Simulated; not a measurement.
# TiHg: lattice vibrations and screening

The task, for TiHg: relax the cell, relax to small forces and stress, get the zone-centre modes and read the electric field gradients at the nuclei.

Method: DFT PBEsol, scalar-relativistic, plane waves, PAW.

## (1) The structure to begin with

It takes space group P4/mmm (No. 123, tetragonal). The conventional cell has a = 3.009 Å, b = 3.009 Å, c = 4.041 Å, α = 90.00°, β = 90.00°, γ = 90.00°. Ti (site symmetry 4/mmm) has 8 Hg at 2.93 Å and 4 Ti at 3.01 Å as nearest neighbours. Around Hg (site symmetry 4/mmm) lie 8 Ti at 2.93 Å and 4 Hg at 3.01 Å.

As a file:

```xyz
2
Lattice="3.0090 0.0000 0.0000 0.0000 3.0090 0.0000 0.0000 0.0000 4.0410" Properties=species:S:1:pos:R:3 pbc="T T T"
Ti    1.5045    1.5045    2.0205
Hg    0.0000    0.0000    0.0000
```

The structure comes from the Crystallography Open Database.

## (2) Quick check of gap, pressure and forces

Contents of input.yaml:

```yaml
crystal:
  lattice:
    - [3.009, 0.0, 0.0]
    - [0.0, 3.009, 0.0]
    - [0.0, 0.0, 4.041]
  atoms:
    - { symbol: Ti, position: [0.5, 0.5, 0.5] }
    - { symbol: Hg, position: [0.0, 0.0, 0.0] }
basis:
  ecutwfc: 420
kpoints:
  mp_grid: { grid: [6, 6, 4] }
hamiltonian:
  xc: pbesol
scf:
  occupations: { method: gaussian, width: 0.1 }
output:
  forces: true
  stress: true
  eigenvalues: true
```

Launch:

```bash
> dft run input.yaml --threads 1 --pin off --max-ram 2560MiB --backend cpu --events-out ev --progress --plain --runs-dir out
```

What it wrote, shortened:

```text
[...]
SCF converged after 7 iterations
Free energy (F): -16142.156701 eV
[...]
E sigma→0 (E₀):  -16142.148074 eV
Entropy (-TS):   -0.017254 eV (-8.627 meV/atom)
Fermi energy:    16.416795 eV
[...]
--- Forces (eV/Å), atoms counted from 1 ---
  atom   1  Ti     0.00000000    -0.00000000    -0.00000000
  atom   2  Hg    -0.00000000     0.00000000     0.00000000
[...]
--- Stress (GPa, compression-positive) ---
       -1.619381      -0.000000       0.000000
       -0.000000      -1.619381       0.000000
        0.000000       0.000000      -4.363285
  P = ⅓ Tr σ = -2.5340 GPa (-25.340 kbar)
--- Band table (eV; the first three rows and the last of 30) ---
  k-point 0: bands = ["-99.0074", "-47.3749", "-47.3412", "-47.3412", "-40.3761", "-16.8807", "-16.5278", "-16.5278", "7.0424", "7.9178", "8.3833", "9.4751", "9.4751", "9.9648", "15.9966", "16.1480", "17.6504", "18.4151", "18.4151", "18.9511"]
[...]
```

It took 2.4 s on 1 thread of Arm Neoverse N1, shared host; peak memory 0.3 GiB.

From the probe: pressure -2.5 GPa, largest force 0.00 eV/Å, gap on this mesh none (metal). By this gap the next run takes a mesh of 14×14×10.

## (3) The relaxation

input.yaml, as its differences from that of step 2:

```diff
@@ -11,3 +11,3 @@
 kpoints:
-  mp_grid: { grid: [6, 6, 4] }
+  mp_grid: { grid: [14, 14, 10] }
 hamiltonian:
@@ -20 +20,6 @@
   eigenvalues: true
+relax:
+  adjacent_minimum: "off"
+  f_tol: 0.005
+  max_steps: 80
+  cell: { stress_tol: 0.05 }
```

Launch:

```bash
> dft run input.yaml --threads 1 --pin off --max-ram 2560MiB --backend cpu --events-out ev --progress --plain --runs-dir out
```

What it wrote:

```text
Warning: RAYON_NUM_THREADS=1 ignored (pool sized by the plan → 1); use --threads N
Engine: dft, aarch64-unknown-linux-gnu
Pseudopotentials: kind: paw
Pseudopotential: Ti, paw, valence charge 12, recommended cutoff 420 eV (normal), Ti.paw
Pseudopotential: Hg, paw, valence charge 20, recommended cutoff 420 eV (normal), Hg.paw
Functional definition: PBEsol
  exchange = pbesol_x
  correlation = pbesol_c
Crystal: 2 atoms, lattice volume = 36.588 Å³
Basis set: ecut = 420 eV, 709 PW (Γ), exchange–correlation on 48×48×60 points (8 copies of the dense FFT grid, shifted against one another)
Bands: 20, of which v1, the nominal top of the filled ones, is band 16 counted from 1 (15 counted from 0)
Symmetry: 16 space group operations
Space group: P4/mmm (ITA 123), of the structure as read, at distance tolerance 3.3e-5 Å
k-points: 216 of 1960
Non-local potential: Ti, projectors of the file, l = 0: 3, l = 1: 2, l = 2: 3, l = 3: 1
Non-local potential: Hg, projectors of the file, l = 0: 3, l = 1: 2, l = 2: 2, l = 3: 1
PAW form: soft (Blöchl's): semilocal exchange-correlation on the pseudo side does not see the compensation charge
PAW frozen core: Ti, regenerated for the run's functional, and the local potential with it (the file was generated under x = pbe(κ = 0.804, μ = 0.2195149727645171), c = pbe(β = 0.06672455060314922))
PAW frozen core: Hg, regenerated for the run's functional, and the local potential with it (the file was generated under x = pbe(κ = 0.804, μ = 0.2195149727645171), c = pbe(β = 0.06672455060314922))
PAW one-centre angular grid: Ti, 590 points (default); XC on 64 Gauss nodes
PAW one-centre angular grid: Hg, 590 points (default); XC on 64 Gauss nodes
Initial density: superposition of atomic densities (neutral atoms: chi_scale 0, normalization atom), corrected by the library's trained network
Initial wavefunctions: pseudopotential atomic-orbital guess
Functional: x = pbesol(κ = 0.804, μ = 0.12345679012345678), c = pbesol(β = 0.046)
SCF iter   1: F=—  HF=-16142.190239 eV  |F-HF|=—  |Δ(HF+E_count)|=         —  Δρ=8.14e-3  dr2=2.82e-2  ethr=1.77e-3  ⟨swp⟩=4.1  Hψ=16244  notcnv=0
preconditioner: auto → Kerker (q_TF=auto, 2.668 Å⁻¹)  [metal: Δε(μ)=0.006 eV  Ē_g=7.474 eV  σ=0.100 eV  W_gap=0.03  n_scr=14 (ndim 8)  ℏωp=24.6 eV  f_vac=0.000  D(μ)=2.82/eV (n_scr^D=28)]
SCF iter   2: F=—  HF=-16142.184798 eV  |F-HF|=—  |Δ(HF+E_count)|=   5.44e-3  Δρ=1.84e-3  dr2=9.90e-4  ethr=8.83e-5  ⟨swp⟩=2.1  Hψ=7299  notcnv=0  defer=3
SCF iter   3: F=—  HF=-16142.184611 eV  |F-HF|=—  |Δ(HF+E_count)|=   1.87e-4  Δρ=7.87e-4  dr2=1.75e-4  ethr=3.09e-6  ⟨swp⟩=2.3  Hψ=6019  notcnv=0  defer=3
SCF iter   4: F=—  HF=-16142.184583 eV  |F-HF|=—  |Δ(HF+E_count)|=   2.77e-5  Δρ=1.45e-4  dr2=8.38e-6  ethr=5.47e-7  ⟨swp⟩=2.0  Hψ=6066  notcnv=0  defer=3
SCF iter   5: F=—  HF=-16142.184588 eV  |F-HF|=—  |Δ(HF+E_count)|=   4.81e-6  Δρ=4.53e-5  dr2=1.18e-6  ethr=2.62e-8  ⟨swp⟩=2.0  Hψ=4929  notcnv=0  defer=3
SCF iter   6: F=—  HF=-16142.184588 eV  |F-HF|=—  |Δ(HF+E_count)|=   3.40e-7  Δρ=1.77e-5  dr2=1.82e-7  ethr=3.67e-9  ⟨swp⟩=2.2  Hψ=5809  notcnv=0  defer=3
SCF iter   7: F=-16142.184587 eV  HF=-16142.184587 eV  |F-HF|=2.23e-9  |Δ(HF+E_count)|=   3.62e-8  Δρ=3.38e-6  dr2=4.41e-9  ethr=3.13e-10  ⟨swp⟩=5.1  Hψ=16699  notcnv=0
SCF 1 converged in 7 iterations: F = -16142.184587 eV  dr2 = 4.41e-9
relax step   1: F+E_penalty+E_count = -16142.18458748 eV  Δ(F+E_penalty+E_count) = +0.000e0 eV  max|allowed force component| = 1.861e-28 eV/Å  Δτ_max = 0.0000 Å  P = -2.931 GPa  Ω = 36.588 Å³  (7 SCF iters, dr2 threshold 1.00e-7 eV, accepted)
Crystal: 2 atoms, lattice volume = 34.360 Å³
Basis set: ecut = 420 eV, 657 PW (Γ), exchange–correlation on 48×48×60 points (8 copies of the dense FFT grid, shifted against one another)
Initial density: handed on by an earlier stage of this run
Initial wavefunctions: those handed on with the density
iter 1 solved again at ethr=3.53e-4 eV; its pass at ethr=3.10e-3 eV (dr2=1.13e-1 eV) is discarded
SCF iter   1: F=—  HF=-16142.200984 eV  |F-HF|=—  |Δ(HF+E_count)|=         —  Δρ=1.16e-2  dr2=1.13e-1  ethr=3.53e-4  ⟨swp⟩=1.0  Hψ=21970  notcnv=0
preconditioner: auto → Kerker (q_TF=auto, 2.696 Å⁻¹)  [metal: Δε(μ)=0.011 eV  Ē_g=7.497 eV  σ=0.100 eV  W_gap=0.06  n_scr=14 (ndim 8)  ℏωp=25.3 eV  f_vac=0.000  D(μ)=2.26/eV (n_scr^D=28)]
SCF iter   2: F=—  HF=-16142.181032 eV  |F-HF|=—  |Δ(HF+E_count)|=   2.00e-2  Δρ=4.52e-3  dr2=1.75e-2  ethr=3.53e-4  ⟨swp⟩=2.0  Hψ=5503  notcnv=0
SCF iter   3: F=—  HF=-16142.176943 eV  |F-HF|=—  |Δ(HF+E_count)|=   4.09e-3  Δρ=2.17e-3  dr2=3.74e-3  ethr=5.46e-5  ⟨swp⟩=2.0  Hψ=6676  notcnv=0  defer=1
SCF iter   4: F=—  HF=-16142.175937 eV  |F-HF|=—  |Δ(HF+E_count)|=   1.01e-3  Δρ=7.15e-4  dr2=2.39e-4  ethr=1.17e-5  ⟨swp⟩=2.0  Hψ=5267  notcnv=0  defer=1
SCF iter   5: F=—  HF=-16142.175860 eV  |F-HF|=—  |Δ(HF+E_count)|=   7.70e-5  Δρ=2.03e-4  dr2=1.92e-5  ethr=7.47e-7  ⟨swp⟩=2.7  Hψ=6683  notcnv=0  defer=1
SCF iter   6: F=—  HF=-16142.175854 eV  |F-HF|=—  |Δ(HF+E_count)|=   5.90e-6  Δρ=5.37e-5  dr2=1.11e-6  ethr=5.99e-8  ⟨swp⟩=2.1  Hψ=5567  notcnv=0  defer=1
SCF iter   7: F=-16142.175854 eV  HF=-16142.175854 eV  |F-HF|=6.82e-8  |Δ(HF+E_count)|=   2.50e-7  Δρ=1.37e-5  dr2=9.94e-8  ethr=6.25e-10  ⟨swp⟩=5.3  Hψ=17184  notcnv=0
SCF 2 converged in 7 iterations: F = -16142.175854 eV  dr2 = 9.94e-8
relax step   2: F+E_penalty+E_count = -16142.17585396 eV  Δ(F+E_penalty+E_count) = +8.734e-3 eV  max|allowed force component| = 1.262e-29 eV/Å  Δτ_max = 0.0000 Å  P = +5.058 GPa  Ω = 34.360 Å³  energy of the carried Pulay correction = +4.622e-4 eV  (7 SCF iters, dr2 threshold 2.00e-7 eV, rejected (line search))
Crystal: 2 atoms, lattice volume = 35.706 Å³
Basis set: ecut = 420 eV, 681 PW (Γ), exchange–correlation on 48×48×60 points (8 copies of the dense FFT grid, shifted against one another)
iter 1 solved again at ethr=1.36e-4 eV; its pass at ethr=3.10e-3 eV (dr2=4.35e-2 eV) is discarded
SCF iter   1: F=—  HF=-16142.205026 eV  |F-HF|=—  |Δ(HF+E_count)|=         —  Δρ=7.13e-3  dr2=4.44e-2  ethr=1.36e-4  ⟨swp⟩=1.0  Hψ=21700  notcnv=0
preconditioner: auto → Kerker (q_TF=auto, 2.679 Å⁻¹)  [metal: Δε(μ)=0.006 eV  Ē_g=7.688 eV  σ=0.100 eV  W_gap=0.03  n_scr=14 (ndim 8)  ℏωp=24.9 eV  f_vac=0.000  D(μ)=2.68/eV (n_scr^D=28)]
SCF iter   2: F=—  HF=-16142.197115 eV  |F-HF|=—  |Δ(HF+E_count)|=   7.91e-3  Δρ=2.73e-3  dr2=6.59e-3  ethr=1.36e-4  ⟨swp⟩=2.0  Hψ=5528  notcnv=0
SCF iter   3: F=—  HF=-16142.195541 eV  |F-HF|=—  |Δ(HF+E_count)|=   1.57e-3  Δρ=1.33e-3  dr2=1.43e-3  ethr=2.06e-5  ⟨swp⟩=2.3  Hψ=5742  notcnv=0
SCF iter   4: F=—  HF=-16142.195159 eV  |F-HF|=—  |Δ(HF+E_count)|=   3.82e-4  Δρ=4.37e-4  dr2=9.11e-5  ethr=4.48e-6  ⟨swp⟩=1.9  Hψ=5335  notcnv=0
SCF iter   5: F=—  HF=-16142.195127 eV  |F-HF|=—  |Δ(HF+E_count)|=   3.23e-5  Δρ=1.21e-4  dr2=7.75e-6  ethr=2.85e-7  ⟨swp⟩=2.4  Hψ=7164  notcnv=0
SCF iter   6: F=—  HF=-16142.195128 eV  |F-HF|=—  |Δ(HF+E_count)|=   1.38e-6  Δρ=3.47e-5  dr2=4.84e-7  ethr=2.42e-8  ⟨swp⟩=2.1  Hψ=5605  notcnv=0
SCF iter   7: F=—  HF=-16142.195123 eV  |F-HF|=—  |Δ(HF+E_count)|=   5.47e-6  Δρ=9.50e-6  dr2=4.88e-8  ethr=1.51e-9  ⟨swp⟩=2.0  Hψ=5801  notcnv=0
SCF iter   8: F=—  HF=-16142.195123 eV  |F-HF|=—  |Δ(HF+E_count)|=   8.31e-9  Δρ=1.33e-6  dr2=4.81e-10  ethr=1.52e-10  ⟨swp⟩=2.0  Hψ=6039  notcnv=0
SCF iter   9: F=-16142.195123 eV  HF=-16142.195123 eV  |F-HF|=3.64e-12  |Δ(HF+E_count)|=  1.64e-11  Δρ=2.94e-7  dr2=1.88e-11  ethr=1.00e-12  ⟨swp⟩=3.8  Hψ=19783  notcnv=0
the search or the solves at the SCF's close seem to have found levels that the self-consistency loop had missed (the run counts 1). By its estimate they hold under 1e-12 electrons; where the run keeps them, the occupations were computed again with them
SCF 3 converged in 9 iterations: F = -16142.195123 eV  dr2 = 1.88e-11
relax step   3: F+E_penalty+E_count = -16142.19512291 eV  Δ(F+E_penalty+E_count) = -1.054e-2 eV  max|allowed force component| = 3.846e-30 eV/Å  Δτ_max = 0.0000 Å  P = -0.148 GPa  Ω = 35.706 Å³  energy of the carried Pulay correction = +1.766e-4 eV  (9 SCF iters, accepted)
Crystal: 2 atoms, lattice volume = 35.627 Å³
Basis set: ecut = 420 eV, 673 PW (Γ), exchange–correlation on 48×48×60 points (8 copies of the dense FFT grid, shifted against one another)
iter 1 solved again at ethr=1.17e-6 eV; its pass at ethr=3.10e-3 eV (dr2=3.75e-4 eV) is discarded
SCF iter   1: F=—  HF=-16142.195496 eV  |F-HF|=—  |Δ(HF+E_count)|=         —  Δρ=6.16e-4  dr2=2.72e-4  ethr=1.17e-6  ⟨swp⟩=2.0  Hψ=21420  notcnv=0
preconditioner: auto → Kerker (q_TF=auto, 2.680 Å⁻¹)  [metal: Δε(μ)=0.005 eV  Ē_g=7.531 eV  σ=0.100 eV  W_gap=0.03  n_scr=14 (ndim 8)  ℏωp=24.9 eV  f_vac=0.000  D(μ)=2.58/eV (n_scr^D=28)]
SCF iter   2: F=—  HF=-16142.195455 eV  |F-HF|=—  |Δ(HF+E_count)|=   4.09e-5  Δρ=2.92e-4  dr2=6.83e-5  ethr=8.51e-7  ⟨swp⟩=1.5  Hψ=4475  notcnv=0
SCF iter   3: F=—  HF=-16142.195427 eV  |F-HF|=—  |Δ(HF+E_count)|=   2.74e-5  Δρ=1.25e-4  dr2=1.65e-5  ethr=2.14e-7  ⟨swp⟩=2.0  Hψ=4834  notcnv=0
SCF iter   4: F=—  HF=-16142.195423 eV  |F-HF|=—  |Δ(HF+E_count)|=   4.84e-6  Δρ=5.61e-5  dr2=1.31e-6  ethr=5.17e-8  ⟨swp⟩=2.1  Hψ=5311  notcnv=0
SCF iter   5: F=-16142.195422 eV  HF=-16142.195422 eV  |F-HF|=1.85e-8  |Δ(HF+E_count)|=   4.43e-7  Δρ=1.69e-5  dr2=8.17e-8  ethr=6.25e-10  ⟨swp⟩=2.9  Hψ=16252  notcnv=0
SCF 4 converged in 5 iterations: F = -16142.195422 eV  dr2 = 8.17e-8
relax step   4: F+E_penalty+E_count = -16142.19542208 eV  Δ(F+E_penalty+E_count) = -2.992e-4 eV  max|allowed force component| = 7.889e-31 eV/Å  Δτ_max = 0.0000 Å  P = +0.106 GPa  Ω = 35.627 Å³  energy of the carried Pulay correction = +1.911e-4 eV  (5 SCF iters, dr2 threshold 2.00e-7 eV, accepted)
Crystal: 2 atoms, lattice volume = 35.654 Å³
iter 1 solved again at ethr=1.13e-7 eV; its pass at ethr=3.10e-3 eV (dr2=3.61e-5 eV) is discarded
SCF iter   1: F=—  HF=-16142.195471 eV  |F-HF|=—  |Δ(HF+E_count)|=         —  Δρ=2.23e-4  dr2=2.14e-5  ethr=1.13e-7  ⟨swp⟩=2.0  Hψ=20985  notcnv=0
preconditioner: auto → Kerker (q_TF=auto, 2.680 Å⁻¹)  [metal: Δε(μ)=0.002 eV  Ē_g=7.542 eV  σ=0.100 eV  W_gap=0.01  n_scr=14 (ndim 8)  ℏωp=24.9 eV  f_vac=0.000  D(μ)=2.57/eV (n_scr^D=28)]
SCF iter   2: F=—  HF=-16142.195460 eV  |F-HF|=—  |Δ(HF+E_count)|=   1.14e-5  Δρ=1.01e-4  dr2=4.00e-6  ethr=6.70e-8  ⟨swp⟩=2.4  Hψ=6006  notcnv=0
SCF iter   3: F=—  HF=-16142.195459 eV  |F-HF|=—  |Δ(HF+E_count)|=   1.14e-6  Δρ=4.10e-5  dr2=8.37e-7  ethr=1.25e-8  ⟨swp⟩=2.6  Hψ=6664  notcnv=0
SCF iter   4: F=-16142.195459 eV  HF=-16142.195459 eV  |F-HF|=8.32e-8  |Δ(HF+E_count)|=   2.60e-7  Δρ=1.34e-5  dr2=1.13e-7  ethr=3.98e-10  ⟨swp⟩=2.8  Hψ=15357  notcnv=0
SCF 5 converged in 4 iterations: F = -16142.195459 eV  dr2 = 1.13e-7
relax step   5: F+E_penalty+E_count = -16142.19545865 eV  Δ(F+E_penalty+E_count) = -3.657e-5 eV  max|allowed force component| = 3.550e-30 eV/Å  Δτ_max = 0.0000 Å  P = +0.001 GPa  Ω = 35.654 Å³  energy of the carried Pulay correction = +1.844e-4 eV  (4 SCF iters, dr2 threshold 1.27e-7 eV, accepted)
Basis set: ecut = 420 eV, 673 PW (Γ), exchange–correlation on 40×40×60 points (8 copies of the dense FFT grid, shifted against one another)
Initial wavefunctions: pseudopotential atomic-orbital guess (no wavefunctions were taken with the density)
iter 1 solved again at ethr=5.39e-9 eV; its pass at ethr=3.10e-3 eV (dr2=1.73e-6 eV) is discarded
SCF iter   1: F=—  HF=-16142.195271 eV  |F-HF|=—  |Δ(HF+E_count)|=         —  Δρ=1.23e-4  dr2=3.77e-7  ethr=5.39e-9  ⟨swp⟩=3.0  Hψ=28770  notcnv=0
preconditioner: auto → Kerker (q_TF=auto, 2.680 Å⁻¹)  [metal: Δε(μ)=0.003 eV  Ē_g=7.539 eV  σ=0.100 eV  W_gap=0.02  n_scr=14 (ndim 8)  ℏωp=24.9 eV  f_vac=0.000  D(μ)=2.58/eV (n_scr^D=28)]
SCF iter   2: F=—  HF=-16142.195267 eV  |F-HF|=—  |Δ(HF+E_count)|=   4.36e-6  Δρ=6.33e-5  dr2=1.13e-7  ethr=1.18e-9  ⟨swp⟩=1.6  Hψ=5763  notcnv=0
SCF iter   3: F=—  HF=-16142.195267 eV  |F-HF|=—  |Δ(HF+E_count)|=   2.88e-7  Δρ=5.88e-6  dr2=1.42e-8  ethr=3.52e-10  ⟨swp⟩=2.6  Hψ=7842  notcnv=0
SCF iter   4: F=—  HF=-16142.195267 eV  |F-HF|=—  |Δ(HF+E_count)|=   2.07e-9  Δρ=2.59e-6  dr2=2.54e-9  ethr=4.42e-11  ⟨swp⟩=2.0  Hψ=4951  notcnv=0
SCF iter   5: F=—  HF=-16142.195267 eV  |F-HF|=—  |Δ(HF+E_count)|=  5.60e-10  Δρ=9.47e-7  dr2=3.41e-10  ethr=7.94e-12  ⟨swp⟩=2.4  Hψ=5775  notcnv=0
SCF iter   6: F=-16142.195267 eV  HF=-16142.195267 eV  |F-HF|=3.64e-12  |Δ(HF+E_count)|=  5.82e-11  Δρ=1.37e-7  dr2=3.57e-12  ethr=1.00e-12  ⟨swp⟩=3.9  Hψ=19124  notcnv=0
SCF 6 converged in 6 iterations: F = -16142.195267 eV  dr2 = 3.57e-12
relax step   6: F+E_penalty+E_count = -16142.19526741 eV  Δ(F+E_penalty+E_count) = +1.912e-4 eV  max|allowed force component| = 3.451e-30 eV/Å  Δτ_max = 0.0000 Å  P = +0.005 GPa  Ω = 35.654 Å³  stress off target by 1.01e-2 GPa  SCF on the basis re-selected at this cell (its energy is not comparable with the rows above)  (6 SCF iters)
basis re-selected at this cell: Δ(F+E_penalty+E_count) = +1.912e-4 eV, ΔP = +0.004 GPa vs the last step (what re-selecting the basis moved, of the pressure what is left beyond the Pulay correction that the steps carried, after the strain that the cell walked since its last selection, with what the two solves' SCF thresholds leave and, on support functions, any second-order correction that the steps lacked; it is no measure of the basis error at this ecutwfc). The dense FFT grid was sized anew with the basis: this SCF ran on 20×20×30 points, the steps before it on 24×24×30, so part of this shift can come from that change (see relax.cell in the input reference). This SCF's stress stands 1.01e-2 GPa from its target on what of the cell is left free (relax.cell.stress_tol is 5.00e-2 GPa) and its largest allowed force component is 3.45e-30 eV/Å (relax.f_tol is 5.00e-3 eV/Å): within both
SCF converged after 6 iterations
Free energy (F): -16142.195267 eV
Harris-Foulkes:  -16142.195267 eV  (|F-HF|=3.64e-12)
Internal energy: -16142.182377 eV  (E = F + TS)
E sigma→0 (E₀):  -16142.188822 eV
Entropy (-TS):   -0.012891 eV (-6.445 meV/atom)
Fermi energy:    16.969959 eV
--- Per-component energies (eV) ---
  E_band       = -474.449996
  E_kinetic    = 876.969215
  E_local      = -3082.044403  (includes V_loc(G=0)·N_el)
  E_nonlocal   = 82.878811
  E_hartree    = 1322.113261
  E_xc         = -317.669870
  E_vxc        = -385.946503  (∫ρ·V_xc dr)
  E_paw        = -10820.935017  (= ΣΔE_a)
  E_vpaw       = -610.534743  (= ΣTr[D̂ρ^β])
  E_aug_tail   = 0.001014  (compensation charges beyond the density's cutoff)
  E_ewald      = -4203.963423
  E_core_change = 0.468036  (= ΣΔE_core)
  E_smearing   = -0.012891  (= −TS)
  E_closure    = 0.000000  (closes the sum)
  Σ components = -16142.195267   (vs F -16142.195267, Δ=0.00e0)
--- Forces (eV/Å), atoms counted from 1 ---
  atom   1  Ti    -0.00000000     0.00000000     0.00000000
  atom   2  Hg     0.00000000     0.00000000     0.00000000
  max |Σ_I F_I| component: 6.31e-30 eV/Å
--- Stress (GPa, compression-positive) ---
        0.002327       0.000000      -0.000000
        0.000000       0.002327      -0.000000
       -0.000000      -0.000000       0.010123
  P = ⅓ Tr σ = 0.0049 GPa (0.049 kbar)
--- Band table (eV; the first three rows and the last of 216) ---
  k-point 0: bands = ["-98.5770", "-46.9334", "-46.9111", "-46.9111", "-39.7929", "-16.3088", "-15.9235", "-15.9235", "7.3407", "8.2290", "8.7851", "9.9455", "9.9455", "10.4699", "16.4725", "16.6099", "17.9459", "19.0361", "19.0361", "19.6212"]
  k-point 1: bands = ["-98.5770", "-46.9335", "-46.9111", "-46.9111", "-39.7928", "-16.3107", "-15.9235", "-15.9235", "7.4098", "8.2356", "8.8502", "9.9507", "9.9507", "10.4715", "16.1943", "16.4444", "17.8623", "18.9517", "18.9517", "19.6148"]
  k-point 2: bands = ["-98.5770", "-46.9337", "-46.9111", "-46.9111", "-39.7924", "-16.3156", "-15.9237", "-15.9237", "7.5886", "8.2529", "9.0610", "9.9642", "9.9642", "10.4756", "15.1503", "16.3713", "17.7550", "18.7454", "18.7454", "19.5981"]
  k-point 215: bands = ["-98.5738", "-46.9632", "-46.9632", "-46.9246", "-39.7263", "-16.2548", "-16.1925", "-16.1925", "8.4095", "9.0308", "9.0308", "10.2275", "11.2363", "14.8117", "15.2375", "15.2375", "18.5110", "18.5883", "20.3787", "22.7595"]
--- Relaxed structure (5 steps of the walk, 4 accepted, 1 SCFs on fresh bases) ---
  F+E_penalty+E_count = -16142.19526741 eV   max|allowed force component| = 3.451e-30 eV/Å   (the final SCF, on the basis selected at the relaxed cell)
  cell:  # Å, volume = 35.6538 Å³
    - [2.961899230194039, 1.527424143554464e-34, -1.8547293171732778e-34]
    - [1.527424143554464e-34, 2.961899230194039, -7.227989250748803e-35]
    - [-3.663011539253424e-34, -9.706980579021574e-35, 4.0641046909066105]
  atoms:
    - { symbol: Ti, position: [0.5, 0.5, 0.4999999999999999] }
    - { symbol: Hg, position: [1.4126246502404095e-34, -2.000176495915624e-36, 2.0590230357872116e-84] }
```

Wall time 84 s (1 thread of Arm Neoverse N1, shared host); peak memory 0.43 GiB.

Relaxation path:

| step | energy from step 1 (eV/cell) | largest force component (eV/Å) | pressure (GPa) | volume (Å³) |
| --- | --- | --- | --- | --- |
| 1 | 0.0000 | 0.0000 | -2.93 | 36.59 |
| 2 | 0.0087 | 0.0000 | 5.06 | 34.36 |
| 3 | -0.0105 | 0.0000 | -0.15 | 35.71 |
| 4 | -0.0108 | 0.0000 | 0.11 | 35.63 |
| 5 | -0.0109 | 0.0000 | 0.00 | 35.65 |
| 6 | -0.0107 | 0.0000 | 0.00 | 35.65 |

Step 1 is the start. Step 6 repeats the geometry before it on a plane-wave basis chosen anew for that cell, so its energy need not be comparable with the rows above. Step 2 was tried and not accepted.

|  | before | after | change |
| --- | --- | --- | --- |
| a (Å) | 3.009 | 2.962 | -1.6 % |
| b (Å) | 3.009 | 2.962 | -1.6 % |
| c (Å) | 4.041 | 4.064 | +0.6 % |
| volume (Å³/atom) | 18.29 | 17.83 | -2.6 % |
| shortest distance (Å) | 2.934 | 2.918 | -0.5 % |
| space group (0.01 Å) | P4/mmm | P4/mmm | same |

The run keeps the 16 symmetry operations of the start, so it could not have lowered the symmetry.

(Part 1 of 3 ends here.)
